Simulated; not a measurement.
# CsTlF3: normal modes

The task, for CsTlF3: relax the cell and get the zone-centre phonons.

Computed with an electronic-structure code (DFT PBE, scalar-relativistic, plane waves, PAW, unless a step's input says otherwise).

### Step 1. The system as given

It takes space group Fm-3m (No. 225, cubic). The conventional cell has a = 9.560 Å, b = 9.560 Å, c = 9.560 Å, α = 90.00°, β = 90.00°, γ = 90.00°. Cs (site symmetry -43m) has 12 F at 3.39 Å as nearest neighbours. Tl (site symmetry m-3m) has 6 F at 2.60 Å as nearest neighbours. Tl (site symmetry m-3m) is surrounded by 6 F at 2.18 Å. F (site symmetry 4mm) has 2 Tl at 2.18 to 2.60 Å as nearest neighbours.

Structure file:

```
CELL_PARAMETERS angstrom
0.00000 4.77997 4.77997
4.77997 0.00000 4.77997
4.77997 4.77997 0.00000
ATOMIC_POSITIONS crystal
Cs 0.75000 0.75000 0.75000
Cs 0.25000 0.25000 0.25000
Tl 0.50000 0.50000 0.50000
Tl 0.00000 0.00000 0.00000
F 0.77234 0.22766 0.22766
F 0.22766 0.22766 0.77234
F 0.22766 0.77234 0.77234
F 0.22766 0.77234 0.22766
F 0.77234 0.22766 0.77234
F 0.77234 0.77234 0.22766
```

Source of the structure: the Materials Project (structure only).

### Step 2. Quick check of gap, pressure and forces

input.yaml

```yaml
crystal:
  lattice:
    - [0.0, 4.77997325, 4.77997325]
    - [4.77997325, 0.0, 4.77997325]
    - [4.77997325, 4.77997325, 0.0]
  atoms:
    - { symbol: Cs, position: [0.75, 0.75, 0.75] }
    - { symbol: Cs, position: [0.25, 0.25, 0.25] }
    - { symbol: Tl, position: [0.5, 0.5, 0.5] }
    - { symbol: Tl, position: [0.0, 0.0, 0.0] }
    - { symbol: F, position: [0.77234001, 0.22765999, 0.22765999] }
    - { symbol: F, position: [0.22765999, 0.22765999, 0.77234001] }
    - { symbol: F, position: [0.22765999, 0.77234001, 0.77234001] }
    - { symbol: F, position: [0.22765999, 0.77234001, 0.22765999] }
    - { symbol: F, position: [0.77234001, 0.22765999, 0.77234001] }
    - { symbol: F, position: [0.77234001, 0.77234001, 0.22765999] }
basis:
  ecutwfc: 420
kpoints:
  mp_grid: { grid: [4, 4, 4] }
hamiltonian:
  xc: pbe
scf:
  occupations: { method: gaussian, width: 0.1 }
output:
  forces: true
  stress: true
  eigenvalues: true
```

The run is started by

```console
dft run input.yaml --threads 2 --pin off --max-ram 5120MiB --backend cpu --events-out ev --progress --plain --runs-dir out
```

The log of the run, shortened:

```text
Warning: RAYON_NUM_THREADS=2 ignored (pool sized by the plan → 2); use --threads N
[...]
Pseudopotentials: kind: paw
Pseudopotential: Cs, paw, valence charge 9, recommended cutoff 420 eV (normal), Cs.paw
Pseudopotential: Tl, paw, valence charge 13, recommended cutoff 420 eV (normal), Tl.paw
Pseudopotential: F, paw, valence charge 7, recommended cutoff 420 eV (normal), F.paw
Functional definition: PBE
[...]
Crystal: 10 atoms, lattice volume = 218.427 Å³
Basis set: ecut = 420 eV, 4279 PW (Γ), exchange–correlation on 96×96×96 points (8 copies of the dense FFT grid, shifted against one another)
Bands: 53, of which v1, the nominal top of the filled ones, is band 43 counted from 1 (42 counted from 0)
Symmetry: 48 space group operations
[...]
E sigma→0 (E₀):  -39085.706373 eV
Fermi energy:    5.390655 eV
[...]
--- Forces (eV/Å), atoms counted from 1 ---
  atom   1  Cs     0.00000000    -0.00000000    -0.00000000
  atom   2  Cs     0.00000000     0.00000000     0.00000000
  atom   3  Tl     0.00000000     0.00000000     0.00000000
  atom   4  Tl    -0.00000000     0.00000000     0.00000000
  atom   5  F      0.19710170     0.00000000    -0.00000000
  atom   6  F      0.00000000     0.00000000     0.19710170
  atom   7  F     -0.19710170    -0.00000000    -0.00000000
  atom   8  F     -0.00000000     0.19710170     0.00000000
[...]
--- Stress (GPa, compression-positive) ---
        2.474444      -0.000000      -0.000000
        0.000000       2.474444      -0.000000
       -0.000000      -0.000000       2.474444
  P = ⅓ Tr σ = 2.4744 GPa (24.744 kbar)
--- Band table (eV; the first three rows and the last of 8) ---
[...]
```

Run time: 3.6 s. Hardware: 2 threads of Intel Xeon Platinum 8375C at 2.90GHz (Ice Lake), shared host; peak memory 0.6 GiB.

Read-out: pressure 2.5 GPa, largest force 0.20 eV/Å, gap on this mesh 2.15 eV. The gap decides the next run's mesh: 6×6×6 points and a smearing of 0.02 eV.

### Step 3. Full relaxation

Changes to input.yaml since step 2:

```diff
@@ -19,3 +19,3 @@
 kpoints:
-  mp_grid: { grid: [4, 4, 4] }
+  mp_grid: { grid: [6, 6, 6] }
 hamiltonian:
@@ -23,3 +23,3 @@
 scf:
-  occupations: { method: gaussian, width: 0.1 }
+  occupations: { method: gaussian, width: 0.02 }
 output:
@@ -28 +28,6 @@
   eigenvalues: true
+relax:
+  adjacent_minimum: "off"
+  f_tol: 0.005
+  max_steps: 80
+  cell: { stress_tol: 0.05 }
```

The run is started by

```console
dft run input.yaml --threads 2 --pin off --max-ram 5120MiB --backend cpu --events-out ev --progress --plain --runs-dir out
```

The log of the run:

```text
Warning: RAYON_NUM_THREADS=2 ignored (pool sized by the plan → 2); use --threads N
Engine: dft, x86_64-unknown-linux-gnu
Pseudopotentials: kind: paw
Pseudopotential: Cs, paw, valence charge 9, recommended cutoff 420 eV (normal), Cs.paw
Pseudopotential: Tl, paw, valence charge 13, recommended cutoff 420 eV (normal), Tl.paw
Pseudopotential: F, paw, valence charge 7, recommended cutoff 420 eV (normal), F.paw
Functional definition: PBE
  parameter kappa = 0.804
  parameter beta = 0.06672455060314922
  exchange = pbe_x(kappa = kappa, mu = beta*pi^2/3)
  correlation = pbe_c(beta = beta)
Crystal: 10 atoms, lattice volume = 218.427 Å³
Basis set: ecut = 420 eV, 4279 PW (Γ), exchange–correlation on 96×96×96 points (8 copies of the dense FFT grid, shifted against one another)
Bands: 53, of which v1, the nominal top of the filled ones, is band 43 counted from 1 (42 counted from 0)
Symmetry: 48 space group operations
Space group: Fm-3m (ITA 225), of the structure as read, at distance tolerance 6.0e-5 Å
k-points: 16 of 216
Non-local potential: Cs, projectors of the file, l = 0: 3, l = 1: 2, l = 2: 2, l = 3: 2
Non-local potential: Tl, projectors of the file, l = 0: 2, l = 1: 2, l = 2: 2, l = 3: 1
Non-local potential: F, projectors of the file, l = 0: 2, l = 1: 2, l = 2: 1
PAW form: soft (Blöchl's): semilocal exchange-correlation on the pseudo side does not see the compensation charge
PAW one-centre angular grid: Cs, 194 points (default); XC on 64 Gauss nodes
PAW one-centre angular grid: Tl, 590 points (default); XC on 64 Gauss nodes
PAW one-centre angular grid: F, 110 points (default); XC on 64 Gauss nodes
Initial density: superposition of atomic densities (neutral atoms: chi_scale 0, normalization atom), corrected by the library's trained network
Initial wavefunctions: pseudopotential atomic-orbital guess
Functional: x = pbe(κ = 0.804, μ = 0.2195149727645171), c = pbe(β = 0.06672455060314922)
SCF iter   1: F=—  HF=-39085.704009 eV  |F-HF|=—  |Δ(HF+E_count)|=         —  Δρ=1.41e-3  dr2=2.04e-3  ethr=1.77e-3  ⟨swp⟩=7.4  Hψ=3500  notcnv=0  defer=6
preconditioner: auto → Resta (q_TF=auto, 2.336 Å⁻¹)  ε∞=3.5  [insulator: Δε(μ)=2.163 eV  Ē_g=14.672 eV  σ=0.020 eV  W_gap=1.00  n_scr=58 (ndim 8)  ℏωp=23.3 eV  f_vac=0.071  D(μ)=0.00/eV (n_scr^D=0)  ε∞_Penn≈3.5]
SCF iter   2: F=—  HF=-39085.707047 eV  |F-HF|=—  |Δ(HF+E_count)|=   3.04e-3  Δρ=7.06e-4  dr2=6.44e-4  ethr=2.38e-6  ⟨swp⟩=2.6  Hψ=1760  notcnv=0  defer=70
SCF iter   3: F=—  HF=-39085.707269 eV  |F-HF|=—  |Δ(HF+E_count)|=   2.22e-4  Δρ=2.94e-4  dr2=1.43e-4  ethr=7.49e-7  ⟨swp⟩=2.0  Hψ=1377  notcnv=0  defer=70
SCF iter   4: F=—  HF=-39085.707248 eV  |F-HF|=—  |Δ(HF+E_count)|=   2.12e-5  Δρ=1.08e-4  dr2=2.32e-5  ethr=1.67e-7  ⟨swp⟩=2.0  Hψ=1455  notcnv=0  defer=70
SCF iter   5: F=—  HF=-39085.707108 eV  |F-HF|=—  |Δ(HF+E_count)|=   1.40e-4  Δρ=2.81e-5  dr2=2.67e-6  ethr=2.70e-8  ⟨swp⟩=2.0  Hψ=1067  notcnv=0  defer=70
SCF iter   6: F=—  HF=-39085.707109 eV  |F-HF|=—  |Δ(HF+E_count)|=   1.09e-6  Δρ=7.08e-6  dr2=1.31e-7  ethr=3.10e-9  ⟨swp⟩=2.0  Hψ=1233  notcnv=0  defer=70
SCF iter   7: F=-39085.707109 eV  HF=-39085.707109 eV  |F-HF|=5.32e-9  |Δ(HF+E_count)|=   9.62e-8  Δρ=1.56e-6  dr2=4.83e-9  ethr=1.16e-10  ⟨swp⟩=10.8  Hψ=4001  notcnv=0
SCF 1 converged in 7 iterations: F = -39085.707109 eV  dr2 = 4.83e-9
relax step   1: F+E_penalty+E_count = -39085.70710900 eV  Δ(F+E_penalty+E_count) = +0.000e0 eV  max|allowed force component| = 1.972e-1 eV/Å  Δτ_max = 0.0000 Å  P = +2.475 GPa  Ω = 218.427 Å³  (7 SCF iters, dr2 threshold 1.00e-7 eV, accepted)
Crystal: 10 atoms, lattice volume = 234.041 Å³
Basis set: ecut = 420 eV, 4621 PW (Γ), exchange–correlation on 96×96×96 points (8 copies of the dense FFT grid, shifted against one another)
Initial density: handed on by an earlier stage of this run
Initial wavefunctions: those handed on with the density
iter 1 solved again at ethr=1.15e-4 eV; its pass at ethr=3.10e-3 eV (dr2=9.88e-2 eV) is discarded
SCF iter   1: F=—  HF=-39085.782533 eV  |F-HF|=—  |Δ(HF+E_count)|=         —  Δρ=6.37e-3  dr2=1.02e-1  ethr=1.15e-4  ⟨swp⟩=2.9  Hψ=3623  notcnv=0
preconditioner: auto → Resta (q_TF=auto, 2.309 Å⁻¹)  ε∞=3.4  [insulator: Δε(μ)=2.291 eV  Ē_g=14.439 eV  σ=0.020 eV  W_gap=1.00  n_scr=58 (ndim 8)  ℏωp=22.5 eV  f_vac=0.101  D(μ)=0.00/eV (n_scr^D=0)  ε∞_Penn≈3.4]
SCF iter   2: F=—  HF=-39085.753396 eV  |F-HF|=—  |Δ(HF+E_count)|=   2.91e-2  Δρ=3.48e-3  dr2=1.47e-2  ethr=1.15e-4  ⟨swp⟩=2.8  Hψ=1677  notcnv=0
SCF iter   3: F=—  HF=-39085.749295 eV  |F-HF|=—  |Δ(HF+E_count)|=   4.10e-3  Δρ=1.32e-3  dr2=4.55e-3  ethr=1.71e-5  ⟨swp⟩=2.3  Hψ=1436  notcnv=0  defer=66
SCF iter   4: F=—  HF=-39085.747626 eV  |F-HF|=—  |Δ(HF+E_count)|=   1.67e-3  Δρ=2.81e-4  dr2=2.13e-4  ethr=5.29e-6  ⟨swp⟩=2.4  Hψ=1304  notcnv=0  defer=66
SCF iter   5: F=—  HF=-39085.747567 eV  |F-HF|=—  |Δ(HF+E_count)|=   5.86e-5  Δρ=8.50e-5  dr2=1.06e-5  ethr=2.47e-7  ⟨swp⟩=2.1  Hψ=1199  notcnv=0  defer=66
SCF iter   6: F=-39085.747579 eV  HF=-39085.747579 eV  |F-HF|=3.06e-7  |Δ(HF+E_count)|=   1.20e-5  Δρ=8.98e-6  dr2=1.78e-7  ethr=1.16e-9  ⟨swp⟩=9.2  Hψ=4622  notcnv=0
SCF 2 converged in 6 iterations: F = -39085.747579 eV  dr2 = 1.78e-7
relax step   2: F+E_penalty+E_count = -39085.74757925 eV  Δ(F+E_penalty+E_count) = -4.047e-2 eV  max|allowed force component| = 5.167e-2 eV/Å  Δτ_max = 0.0197 Å  P = -0.518 GPa  Ω = 234.041 Å³  energy of the carried Pulay correction = -3.303e-2 eV  (6 SCF iters, dr2 threshold 1.00e-6 eV, accepted)
Crystal: 10 atoms, lattice volume = 230.313 Å³
Basis set: ecut = 420 eV, 4573 PW (Γ), exchange–correlation on 96×96×96 points (8 copies of the dense FFT grid, shifted against one another)
iter 1 solved again at ethr=1.08e-5 eV; its pass at ethr=3.10e-3 eV (dr2=9.30e-3 eV) is discarded
SCF iter   1: F=—  HF=-39085.766486 eV  |F-HF|=—  |Δ(HF+E_count)|=         —  Δρ=2.46e-3  dr2=9.22e-3  ethr=1.08e-5  ⟨swp⟩=2.9  Hψ=3485  notcnv=0
preconditioner: auto → Resta (q_TF=auto, 2.315 Å⁻¹)  ε∞=3.5  [insulator: Δε(μ)=2.174 eV  Ē_g=14.447 eV  σ=0.020 eV  W_gap=1.00  n_scr=58 (ndim 8)  ℏωp=22.7 eV  f_vac=0.087  D(μ)=0.00/eV (n_scr^D=0)  ε∞_Penn≈3.5]
SCF iter   2: F=—  HF=-39085.764175 eV  |F-HF|=—  |Δ(HF+E_count)|=   2.31e-3  Δρ=1.23e-3  dr2=1.10e-3  ethr=1.07e-5  ⟨swp⟩=2.1  Hψ=1296  notcnv=0
SCF iter   3: F=—  HF=-39085.763936 eV  |F-HF|=—  |Δ(HF+E_count)|=   2.39e-4  Δρ=5.43e-4  dr2=2.91e-4  ethr=1.28e-6  ⟨swp⟩=2.0  Hψ=1112  notcnv=0
SCF iter   4: F=—  HF=-39085.763752 eV  |F-HF|=—  |Δ(HF+E_count)|=   1.85e-4  Δρ=6.81e-5  dr2=1.36e-5  ethr=3.39e-7  ⟨swp⟩=2.1  Hψ=1164  notcnv=0
SCF iter   5: F=—  HF=-39085.763753 eV  |F-HF|=—  |Δ(HF+E_count)|=   1.01e-6  Δρ=2.17e-5  dr2=8.00e-7  ethr=1.58e-8  ⟨swp⟩=2.6  Hψ=1476  notcnv=0
SCF iter   6: F=-39085.763753 eV  HF=-39085.763753 eV  |F-HF|=2.44e-8  |Δ(HF+E_count)|=   4.34e-7  Δρ=3.14e-6  dr2=1.91e-8  ethr=7.80e-10  ⟨swp⟩=6.9  Hψ=3492  notcnv=0
SCF 3 converged in 6 iterations: F = -39085.763753 eV  dr2 = 1.91e-8
relax step   3: F+E_penalty+E_count = -39085.76375306 eV  Δ(F+E_penalty+E_count) = -1.617e-2 eV  max|allowed force component| = 1.078e-2 eV/Å  Δτ_max = 0.0110 Å  P = -0.024 GPa  Ω = 230.313 Å³  energy of the carried Pulay correction = -2.535e-2 eV  (6 SCF iters, dr2 threshold 6.71e-7 eV, accepted)
[... 9 lines left out ...]
relax step   4: F+E_penalty+E_count = -39085.76444037 eV  Δ(F+E_penalty+E_count) = -6.873e-4 eV  max|allowed force component| = 1.152e-3 eV/Å  Δτ_max = 0.0014 Å  P = +0.005 GPa  Ω = 230.016 Å³  energy of the carried Pulay correction = -2.473e-2 eV  (5 SCF iters, dr2 threshold 7.26e-9 eV, accepted)
[... 10 lines left out ...]
relax step   5: F+E_penalty+E_count = -39085.79886893 eV  Δ(F+E_penalty+E_count) = -3.443e-2 eV  max|allowed force component| = 8.514e-4 eV/Å  Δτ_max = 0.0000 Å  P = +0.295 GPa  Ω = 230.016 Å³  stress off target by 2.95e-1 GPa  SCF on the basis re-selected at this cell (its energy is not comparable with the rows above)  (6 SCF iters)
[... 11 lines left out ...]
relax step   6: F+E_penalty+E_count = -39085.79690729 eV  Δ(F+E_penalty+E_count) = +1.962e-3 eV  max|allowed force component| = 1.194e-3 eV/Å  Δτ_max = 0.0036 Å  P = +0.053 GPa  Ω = 231.801 Å³  energy of the carried Pulay correction = -3.869e-3 eV  (6 SCF iters, dr2 threshold 2.17e-7 eV, accepted)
[... 9 lines left out ...]
relax step   7: F+E_penalty+E_count = -39085.79612234 eV  Δ(F+E_penalty+E_count) = +7.849e-4 eV  max|allowed force component| = 4.187e-3 eV/Å  Δτ_max = 0.0003 Å  P = -0.007 GPa  Ω = 232.177 Å³  energy of the carried Pulay correction = -4.712e-3 eV  (5 SCF iters, dr2 threshold 7.15e-9 eV, accepted)
iter 1 solved again at ethr=1.56e-7 eV; its pass at ethr=3.10e-3 eV (dr2=1.34e-4 eV) is discarded
SCF iter   1: F=—  HF=-39085.800854 eV  |F-HF|=—  |Δ(HF+E_count)|=         —  Δρ=7.91e-5  dr2=1.98e-6  ethr=1.56e-7  ⟨swp⟩=3.6  Hψ=6053  notcnv=0
SCF iter   2: F=—  HF=-39085.800797 eV  |F-HF|=—  |Δ(HF+E_count)|=   5.72e-5  Δρ=3.46e-5  dr2=6.21e-7  ethr=2.30e-9  ⟨swp⟩=2.0  Hψ=1544  notcnv=0
SCF iter   3: F=—  HF=-39085.800810 eV  |F-HF|=—  |Δ(HF+E_count)|=   1.29e-5  Δρ=1.64e-5  dr2=6.98e-8  ethr=7.22e-10  ⟨swp⟩=2.0  Hψ=1049  notcnv=0
SCF iter   4: F=—  HF=-39085.800813 eV  |F-HF|=—  |Δ(HF+E_count)|=   3.08e-6  Δρ=4.94e-7  dr2=2.52e-10  ethr=8.12e-11  ⟨swp⟩=2.0  Hψ=1533  notcnv=0
SCF iter   5: F=-39085.800813 eV  HF=-39085.800813 eV  |F-HF|=2.91e-11  |Δ(HF+E_count)|=  4.22e-10  Δρ=9.68e-8  dr2=1.33e-11  ethr=1.00e-12  ⟨swp⟩=5.7  Hψ=3201  notcnv=0
SCF 8 converged in 5 iterations: F = -39085.800813 eV  dr2 = 1.33e-11
relax step   8: F+E_penalty+E_count = -39085.80081315 eV  Δ(F+E_penalty+E_count) = -4.691e-3 eV  max|allowed force component| = 4.291e-3 eV/Å  Δτ_max = 0.0000 Å  P = +0.010 GPa  Ω = 232.177 Å³  stress off target by 1.01e-2 GPa  SCF on the basis re-selected at this cell (its energy is not comparable with the rows above)  (5 SCF iters)
basis re-selected at this cell: Δ(F+E_penalty+E_count) = -4.691e-3 eV, ΔP = +0.017 GPa vs the last step (what re-selecting the basis moved, of the pressure what is left beyond the Pulay correction that the steps carried, after the strain that the cell walked since its last selection, with what the two solves' SCF thresholds leave and, on support functions, any second-order correction that the steps lacked; it is no measure of the basis error at this ecutwfc). This SCF's stress stands 1.01e-2 GPa from its target on what of the cell is left free (relax.cell.stress_tol is 5.00e-2 GPa) and its largest allowed force component is 4.29e-3 eV/Å (relax.f_tol is 5.00e-3 eV/Å): within both
SCF converged after 5 iterations
Free energy (F): -39085.800813 eV
Harris-Foulkes:  -39085.800813 eV  (|F-HF|=2.91e-11)
Internal energy: -39085.800813 eV  (E = F + TS)
E sigma→0 (E₀):  -39085.800813 eV
Fermi energy:    4.525767 eV
--- Per-component energies (eV) ---
  E_band       = -395.751178
  E_kinetic    = 2193.564885
  E_local      = -7164.553658  (includes V_loc(G=0)·N_el)
  E_nonlocal   = 1138.452220
  E_hartree    = 2790.217500
  E_xc         = -1285.033003
  E_vxc        = -1145.857464  (∫ρ·V_xc dr)
  E_paw        = -31674.114586  (= ΣΔE_a)
  E_vpaw       = -997.804434  (= ΣTr[D̂ρ^β])
  E_aug_tail   = 0.012330  (compensation charges beyond the density's cutoff)
  E_ewald      = -5084.346501
  E_smearing   = -0.000000  (= −TS)
  E_closure    = -0.000000  (closes the sum)
  Σ components = -39085.800813   (vs F -39085.800813, Δ=0.00e0)
--- Forces (eV/Å), atoms counted from 1 ---
  atom   1  Cs    -0.00000000    -0.00000000    -0.00000000
  atom   2  Cs     0.00000000     0.00000000     0.00000000
  atom   3  Tl     0.00000000    -0.00000000     0.00000000
  atom   4  Tl     0.00000000     0.00000000     0.00000000
  atom   5  F     -0.00429089    -0.00000000    -0.00000000
  atom   6  F     -0.00000000    -0.00000000    -0.00429089
  atom   7  F      0.00429089     0.00000000     0.00000000
  atom   8  F     -0.00000000    -0.00429089    -0.00000000
  atom   9  F      0.00000000     0.00429089     0.00000000
  atom  10  F      0.00000000     0.00000000     0.00429089
  max |Σ_I F_I| component: 5.06e-18 eV/Å
--- Stress (GPa, compression-positive) ---
        0.010082      -0.000000      -0.000000
       -0.000000       0.010082      -0.000000
       -0.000000      -0.000000       0.010082
  P = ⅓ Tr σ = 0.0101 GPa (0.101 kbar)
--- Band table (eV; the first three rows and the last of 16) ---
  k-point 0: bands = ["-17.8395", "-17.6209", "-17.6209", "-17.5937", "-17.5937", "-17.5937", "-16.2300", "-16.2257", "-6.1655", "-6.1655", "-6.0172", "-6.0172", "-6.0172", "-5.3961", "-5.3961", "-5.3961", "-5.2859", "-5.2859", "-3.1984", "-3.1984", "-3.1984", "-3.0651", "-3.0651", "-3.0651", "-2.7782", "-0.1989", "-0.1989", "-0.1989", "1.1386", "1.1386", "1.1386", "1.1814", "1.1814", "1.1814", "1.2467", "1.2518", "1.2518", "1.2518", "1.4856", "1.4856", "1.4856", "1.7848", "1.7848", "6.7138", "8.3818", "8.3818", "8.3818", "9.6896", "9.6896", "9.8309", "11.8416", "11.8416", "11.8416"]
  k-point 1: bands = ["-17.8308", "-17.6217", "-17.6217", "-17.6007", "-17.5929", "-17.5929", "-16.2318", "-16.2278", "-6.1495", "-6.1495", "-6.0158", "-6.0158", "-6.0140", "-5.3961", "-5.3961", "-5.3949", "-5.3127", "-5.3127", "-3.1845", "-3.1845", "-3.1770", "-3.0674", "-3.0674", "-3.0514", "-2.6958", "-0.5057", "-0.1252", "-0.1252", "0.9723", "1.0845", "1.1251", "1.1251", "1.1695", "1.1695", "1.1945", "1.2508", "1.2508", "1.4572", "1.4572", "1.4719", "1.7000", "1.7000", "1.8249", "6.3938", "8.5529", "8.5529", "8.8154", "9.8232", "9.8232", "9.8927", "11.4465", "11.5890", "11.5890"]
  k-point 2: bands = ["-17.8114", "-17.6233", "-17.6233", "-17.6166", "-17.5915", "-17.5915", "-16.2351", "-16.2324", "-6.1145", "-6.1145", "-6.0129", "-6.0129", "-6.0081", "-5.3960", "-5.3960", "-5.3920", "-5.3690", "-5.3690", "-3.1492", "-3.1492", "-3.1226", "-3.0796", "-3.0796", "-3.0338", "-2.4806", "-1.0391", "0.0486", "0.0486", "0.8447", "0.9664", "1.0956", "1.0956", "1.1466", "1.1466", "1.2256", "1.2478", "1.2478", "1.3466", "1.3466", "1.4390", "1.5616", "1.5616", "2.4748", "5.8816", "8.9471", "8.9471", "9.3936", "10.1749", "10.1749", "10.2014", "11.2351", "11.2351", "11.3702"]
  k-point 15: bands = ["-17.7926", "-17.6430", "-17.6219", "-17.6022", "-17.5975", "-17.5960", "-16.2392", "-16.2375", "-6.1461", "-6.1275", "-6.0082", "-6.0078", "-6.0071", "-5.4014", "-5.3933", "-5.3924", "-5.3901", "-5.3329", "-3.1928", "-3.1597", "-3.1402", "-3.0344", "-2.9712", "-2.9533", "-2.1624", "-0.8441", "-0.1900", "-0.1466", "0.4900", "0.8518", "0.8635", "1.0930", "1.1005", "1.1260", "1.1326", "1.1347", "1.1558", "1.1964", "1.3555", "1.3891", "1.4482", "1.6332", "3.3880", "6.0954", "8.5748", "8.9860", "9.4212", "10.4151", "10.5086", "11.1394", "11.1600", "11.2730", "11.5842"]
--- Relaxed structure (6 steps of the walk, 6 accepted, 2 SCFs on fresh bases) ---
  F+E_penalty+E_count = -39085.80081315 eV   max|allowed force component| = 4.291e-3 eV/Å   (the final SCF, on the basis selected at the relaxed cell)
  cell:  # Å, volume = 232.1774 Å³
    - [3.842427926101324e-34, 4.878242034303699, 4.878242034303699]
    - [4.878242034303699, 3.842428096949406e-34, 4.878242034303699]
    - [4.878242034303699, 4.878242034303699, 3.821529024671692e-34]
  atoms:
    - { symbol: Cs, position: [0.75, 0.75, 0.75] }
    - { symbol: Cs, position: [0.25, 0.25, 0.25] }
    - { symbol: Tl, position: [0.5, 0.5, 0.5] }
    - { symbol: Tl, position: [6.80465422574577e-21, -2.2455358944961623e-19, 7.031476033270842e-20] }
    - { symbol: F, position: [0.7735001079646513, 0.22649989203534865, 0.2264998920353487] }
    - { symbol: F, position: [0.22649989203534865, 0.22649989203534865, 0.7735001079646513] }
    - { symbol: F, position: [0.22649989203534882, 0.7735001079646512, 0.7735001079646513] }
    - { symbol: F, position: [0.22649989203534865, 0.7735001079646513, 0.2264998920353487] }
    - { symbol: F, position: [0.7735001079646512, 0.22649989203534882, 0.7735001079646513] }
    - { symbol: F, position: [0.7735001079646512, 0.7735001079646512, 0.22649989203534882] }
```

Run time: 34 s. Hardware: 2 threads of Intel Xeon Platinum 8375C at 2.90GHz (Ice Lake), shared host; peak memory 0.69 GiB.

The steps of the relaxation:

```csv
step,E - E(step 1) (eV/cell),largest force component (eV/Å),pressure (GPa),volume (Å³)
1,0.0000,0.1972,2.48,218.43
2,-0.0405,0.0517,-0.52,234.04
3,-0.0566,0.0108,-0.02,230.31
4,-0.0573,0.0012,0.00,230.02
5,-0.0918,0.0009,0.29,230.02
6,-0.0898,0.0012,0.05,231.80
7,-0.0890,0.0042,-0.01,232.18
8,-0.0937,0.0043,0.01,232.18
```

Step 1 is the start. Steps 5, 8 each repeat the geometry before them on a plane-wave basis chosen anew, so the energy can jump there without any move.

Lengths and angles in the start's conventional setting:

|  | before | after | change |
| --- | --- | --- | --- |
| a (Å) | 9.560 | 9.756 | +2.1 % |
| b (Å) | 9.560 | 9.756 | +2.1 % |
| c (Å) | 9.560 | 9.756 | +2.1 % |
| volume (Å³/atom) | 21.84 | 23.22 | +6.3 % |
| shortest distance (Å) | 2.176 | 2.210 | +1.5 % |
| space group (0.01 Å) | Fm-3m | Fm-3m | same |

Forces and stress were held to the start's 48 operations: a distortion of lower symmetry was not tested.

(Part 1 of 2 ends here.)
